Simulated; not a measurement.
# ZrS2: stress in a strained cell

Aim: deform ZrS2 (equal xy, yz and zx engineering shear strains of -2 %) and compute stress, forces and field gradients with LAPW, PAW and all-electron datasets made for the crystal.

Computed with an electronic-structure code (DFT PBEsol, scalar-relativistic, unless a step's input says otherwise).

## 1. The structure to begin with

It takes space group P-3m1 (No. 164, trigonal). The conventional cell has a = 3.630 Å, b = 3.630 Å, c = 5.850 Å, α = 90.00°, β = 90.00°, γ = 120.00°. Around Zr (site symmetry -3m) lie 6 S at 2.55 Å. Around S (site symmetry 3m) lie 3 Zr at 2.55 Å.

Coordinates:

```cif
data_structure
_symmetry_space_group_name_H-M 'P 1'
_symmetry_Int_Tables_number 1
_cell_length_a 3.6300
_cell_length_b 3.6300
_cell_length_c 5.8500
_cell_angle_alpha 90.000
_cell_angle_beta 90.000
_cell_angle_gamma 120.000
_cell_volume 66.76
loop_
_atom_site_label
_atom_site_type_symbol
_atom_site_fract_x
_atom_site_fract_y
_atom_site_fract_z
_atom_site_occupancy
Zr1 Zr 0.00000 0.00000 0.00000 1
S1 S 0.33333 0.66667 0.24920 1
S2 S 0.66667 0.33333 0.75080 1
```

Atoms are numbered in the order of the input: Zr1, S2, S3.

## 2. The deformed structure

Space group P-3m1 before, P-1 after.

## 3. All-electron LAPW

Input file input.yaml:

```yaml
crystal:
  lattice:
    - [3.6299990406, -0.0362999904, -0.0362999904]
    - [-1.8464362342, 3.16182138, -0.0132867186]
    - [-0.0585, -0.0585, 5.85]
  atoms:
    - { symbol: Zr, position: [0.0, 0.0, 0.0] }
    - { symbol: S, position: [0.3333333333, 0.6666666667, 0.2492] }
    - { symbol: S, position: [0.6666666667, 0.3333333333, 0.7508] }
kpoints:
  mp_grid: { grid: [8, 8, 4] }
  band_path:
    path:
      - [0.0, 0.0, 0.0]
      - [0.0, 0.0, 0.5]
      - [-0.5, 0.5, 0.0]
      - [0.0, 0.0, 0.0]
      - [0.0, -0.5, 0.0]
      - [-0.5, 0.0, 0.5]
      - [0.0, 0.0, 0.0]
      - [-0.5, 0.0, 0.0]
      - [0.0, -0.5, 0.5]
    npoints: 5
scf:
  occupations: { method: fermi_dirac, width: 0.02 }
hamiltonian:
  xc: pbesol
  pseudopotentials: { kind: all_electron, lapw: { basis_error: 0.001 } }
output:
  forces: true
  stress: true
  eigenvalues: true
```

Launch:

```bash
$ dft run input.yaml --threads 1 --pin off --max-ram 4096MiB --backend cpu --events-out ev --progress --plain --runs-dir out
```

Standard output, cut to the lines that bear on the results:

```text
LAPW: plane waves up to 7.680 Å⁻¹, error target 1.0e-3 eV per atom; small_component_spin mean_spin; S in spheres of 1.148 Å, 14 of its electrons in bands, Dirac shells []; Zr in spheres of 1.381 Å, 28 of its electrons in bands, Dirac shells []
[...]
Pseudopotentials: kind: all_electron
Pseudopotential: Zr, LAPW, valence charge 28, Koelling and Harmon's equation, gaussian nucleus
Pseudopotential: S, LAPW, valence charge 14, Koelling and Harmon's equation, gaussian nucleus
Functional definition: PBEsol
[...]
Crystal: 3 atoms, lattice volume = 66.737 Å³
Basis set: ecut = 224.7191924467275 eV, 529 PW (Γ), exchange–correlation at level 2
Bands: 34, of which v1, the nominal top of the filled ones, is band 28 counted from 1 (27 counted from 0)
Symmetry: 2 space group operations
Space group: P-1 (ITA 2), of the structure as read, at distance tolerance 4.1e-5 Å
k-points: 132 of 256
[...]
SCF iter   1: F=—  HF=-119568.415122 eV  |F-HF|=—  |Δ(HF+E_count)|=         —  Δρ=4.43e-2  dr2=1.91e0  ethr=3.41e-3  ⟨swp⟩=2.0  Hψ=29669  notcnv=0
[...]
the basis was enlarged: its passes take 175.9 KiB over the memory plan, 1 of 1 planned eigensolver slots
[...]
SCF iter   9: F=-119567.679437 eV  HF=-119567.679437 eV  |F-HF|=2.45e-8  |Δ(HF+E_count)|=   2.68e-7  Δρ=3.98e-6  dr2=1.62e-8  ethr=4.93e-10  ⟨swp⟩=3.0  Hψ=14129  notcnv=0
[...]
NSCF: frozen V_eff on 41 k-points
SCF converged after 9 iterations
Free energy (F): -119567.679437 eV
[...]
E sigma→0 (E₀):  -119567.679437 eV
Fermi energy:    8.786549 eV
[...]
--- Forces (eV/Å), atoms counted from 1 ---
  atom   1  Zr     0.00000000     0.00000000     0.00000000
  atom   2  S      0.12938372     0.20936064    -0.06585195
  atom   3  S     -0.12938372    -0.20936064     0.06585195
[...]
--- Stress (GPa, compression-positive) ---
       -0.849591       0.722953       0.993073
        0.722953       0.284169       1.566349
        0.993073       1.566349      -0.292315
  P = ⅓ Tr σ = -0.2859 GPa (-2.859 kbar)
--- Band table (eV; the first three rows and the last of 132) ---
[...]
```

Run time: 65 s. Hardware: 1 thread of Arm Neoverse V1, shared host; peak memory 0.62 GiB.

Read from it: pressure -0.29 GPa; gap 0.64 eV, indirect from Γ to U; largest force 0.255 eV/Å.

## 4. Frozen-core PAW

Input file input.yaml:

```yaml
crystal:
  lattice:
    - [3.6299990406, -0.0362999904, -0.0362999904]
    - [-1.8464362342, 3.16182138, -0.0132867186]
    - [-0.0585, -0.0585, 5.85]
  atoms:
    - { symbol: Zr, position: [0.0, 0.0, 0.0] }
    - { symbol: S, position: [0.3333333333, 0.6666666667, 0.2492] }
    - { symbol: S, position: [0.6666666667, 0.3333333333, 0.7508] }
kpoints:
  mp_grid: { grid: [8, 8, 4] }
scf:
  occupations: { method: fermi_dirac, width: 0.02 }
hamiltonian:
  xc: pbesol
  pseudopotentials: { kind: paw }
output:
  forces: true
  stress: true
  eigenvalues: true
  efg: { contact_densities: true }
```

Launch:

```bash
$ dft run input.yaml --threads 1 --pin off --max-ram 4096MiB --backend cpu --events-out ev --progress --plain --runs-dir out
```

Standard output, cut to the lines that bear on the results:

```text
Zr: output.efg is read without spin–orbit coupling, which moves field gradients at and beside such atoms by some per cent and up to a factor of two; PAW files take it under magnetization.noncollinear and magnetization.spin_orbit
[...]
Pseudopotentials: kind: paw
Pseudopotential: Zr, paw, valence charge 12, recommended cutoff 420 eV (normal)
Pseudopotential: S, paw, valence charge 6, recommended cutoff 420 eV (normal)
[... 1 set-up line as earlier in the session ...]
[...]
Crystal: 3 atoms, lattice volume = 66.737 Å³
Basis set: ecut = 420 eV, 1293 PW (Γ), exchange–correlation on 50×50×80 points (8 copies of the dense FFT grid, shifted against one another)
Bands: 16, of which v1, the nominal top of the filled ones, is band 12 counted from 1 (11 counted from 0)
[... 2 set-up lines as earlier in the session ...]
k-points: 132 of 256
[...]
--- Stress (GPa, compression-positive) ---
       -0.871747       0.723291       0.993474
        0.723291       0.261331       1.566370
        0.993474       1.566370      -0.309130
  P = ⅓ Tr σ = -0.3065 GPa (-3.065 kbar)
--- PAW observables at the nuclei: V_zz in 10²¹ V/m², potentials from the cell's mean, atoms counted from 1 ---
  atom   1  Zr V_zz =    -2.532993   η = 0.5514   by run symmetry: allowed
            electrostatic potential = -5920.751779 V   contact ρ = 489714.881546 e/Å³
  atom   2  S  V_zz =    -0.854614   η = 0.6505   by run symmetry: allowed
            electrostatic potential = -1634.296814 V   contact ρ = 19701.331060 e/Å³
  atom   3  S  V_zz =    -0.854614   η = 0.6505   by run symmetry: allowed
            electrostatic potential = -1634.296814 V   contact ρ = 19701.331060 e/Å³
--- Band table (eV; the first three rows and the last of 132) ---
  k-point 0: bands = ["-41.5495", "-19.6646", "-19.5010", "-19.4924", "-5.5482", "-3.9774", "2.6467", "4.3693", "4.5417", "7.1530", "7.2140", "7.3394", "8.6851", "8.8960", "9.4975", "12.0908"]
[...]
```

Run time: 8.7 s. Hardware: 1 thread of Arm Neoverse V1, shared host; peak memory 0.44 GiB.

Result: pressure -0.31 GPa; gap on the k mesh 0.64 eV; largest force 0.255 eV/Å; Vzz Zr1 -2.53 (η = 0.55), S2 -0.85 (η = 0.65) (10²¹ V/m²).

## 5. Datasets made for this crystal

Edit input.yaml of step 4 so:

```diff
@@ -15,3 +15,3 @@
   xc: pbesol
-  pseudopotentials: { kind: paw }
+  pseudopotentials: { kind: all_electron, datasets: crystal }
 output:
```

Launch:

```bash
$ dft run input.yaml --threads 1 --pin off --max-ram 4096MiB --backend cpu --events-out ev --progress --plain --runs-dir out
```

Standard output, cut to the lines that bear on the results:

```text
[...]
Zr: output.efg is read without spin–orbit coupling, which moves field gradients at and beside such atoms by some per cent and up to a factor of two; PAW files take it under magnetization.noncollinear and magnetization.spin_orbit
[...]
[... 1 set-up line as earlier in the session ...]
Pseudopotential: Zr, paw, valence charge 12, recommended cutoff 240 eV (normal), Koelling and Harmon's equation, gaussian nucleus
Pseudopotential: S, paw, valence charge 6, recommended cutoff 240 eV (normal), Koelling and Harmon's equation, gaussian nucleus
[... 1 set-up line as earlier in the session ...]
[...]
Crystal: 3 atoms, lattice volume = 66.737 Å³
Basis set: ecut = 240 eV, 569 PW (Γ), exchange–correlation on 40×40×60 points (8 copies of the dense FFT grid, shifted against one another)
Bands: 16, of which v1, the nominal top of the filled ones, is band 12 counted from 1 (11 counted from 0)
[... 1 set-up line as earlier in the session ...]
[...]
--- Stress (GPa, compression-positive) ---
       -0.850315       0.722987       0.993058
        0.722987       0.283061       1.566116
        0.993058       1.566116      -0.292425
  P = ⅓ Tr σ = -0.2866 GPa (-2.866 kbar)
--- PAW observables at the nuclei: V_zz in 10²¹ V/m², potentials from the cell's mean, atoms counted from 1 ---
  atom   1  Zr V_zz =    -2.532259   η = 0.5504   by run symmetry: allowed
            electrostatic potential = -5918.898286 V   contact ρ = 489777.174212 e/Å³
  atom   2  S  V_zz =    -0.851832   η = 0.6532   by run symmetry: allowed
            electrostatic potential = -1632.782944 V   contact ρ = 19719.267536 e/Å³
  atom   3  S  V_zz =    -0.851832   η = 0.6532   by run symmetry: allowed
            electrostatic potential = -1632.782944 V   contact ρ = 19719.267536 e/Å³
--- Band table (eV; the first three rows and the last of 132) ---
  k-point 0: bands = ["-40.4202", "-18.5364", "-18.3725", "-18.3639", "-4.4206", "-2.8504", "3.7733", "5.4967", "5.6692", "8.2793", "8.3402", "8.4656", "9.8129", "10.0239"]
[...]
```

It took 25 s on 1 thread of Arm Neoverse V1, shared host; peak memory 0.67 GiB.

In short: pressure -0.29 GPa; gap on the k mesh 0.64 eV; largest force 0.255 eV/Å; Vzz Zr1 -2.53 (η = 0.55), S2 -0.85 (η = 0.65) (10²¹ V/m²).

## 6. Side by side

Stress (GPa, compression positive):

```csv
method,xx,yy,zz,yz,xz,xy
LAPW,-0.85,0.28,-0.29,1.57,0.99,0.72
PAW,-0.87,0.26,-0.31,1.57,0.99,0.72
crystal datasets,-0.85,0.28,-0.29,1.57,0.99,0.72
```

Forces (eV/Å):

```csv
atom,LAPW x,LAPW y,LAPW z,PAW x,PAW y,PAW z,crystal datasets x,crystal datasets y,crystal datasets z
Zr1,0.000,0.000,0.000,0.000,0.000,0.000,0.000,0.000,0.000
S2,0.129,0.209,-0.066,0.129,0.209,-0.068,0.129,0.209,-0.066
S3,-0.129,-0.209,0.066,-0.129,-0.209,0.068,-0.129,-0.209,0.066
```

| method | pressure (GPa) | gap on the k mesh (eV) | largest force (eV/Å) | Vzz Zr1 (10²¹ V/m²) | Vzz S2 (10²¹ V/m²) | SCF cycles, by the record's count |
| --- | --- | --- | --- | --- | --- | --- |
| LAPW | -0.29 | 0.64 | 0.255 | – | – | 9 |
| PAW | -0.31 | 0.64 | 0.255 | -2.53 | -0.85 | 6 |
| crystal datasets | -0.29 | 0.64 | 0.255 | -2.53 | -0.85 | 9 |

## 7. What came out

| quantity | value |
| --- | --- |
| pressure | LAPW -0.29, PAW -0.31, crystal datasets -0.29 GPa |
| largest shear or deviatoric stress (LAPW) | 1.57 GPa |

In words: The largest part of the stress beyond the pressure is 1.57 GPa in size, in the yz component; the atoms are carried along and not relaxed. No run of the undeformed cell stands beside it, so pressure and stress hold what the given cell had before the change, as far as its symmetry allows. PAW: stress within 0.03 GPa of LAPW, forces within 2 meV/Å. Crystal datasets: stress within 0.01 GPa of LAPW, forces within 1 meV/Å.
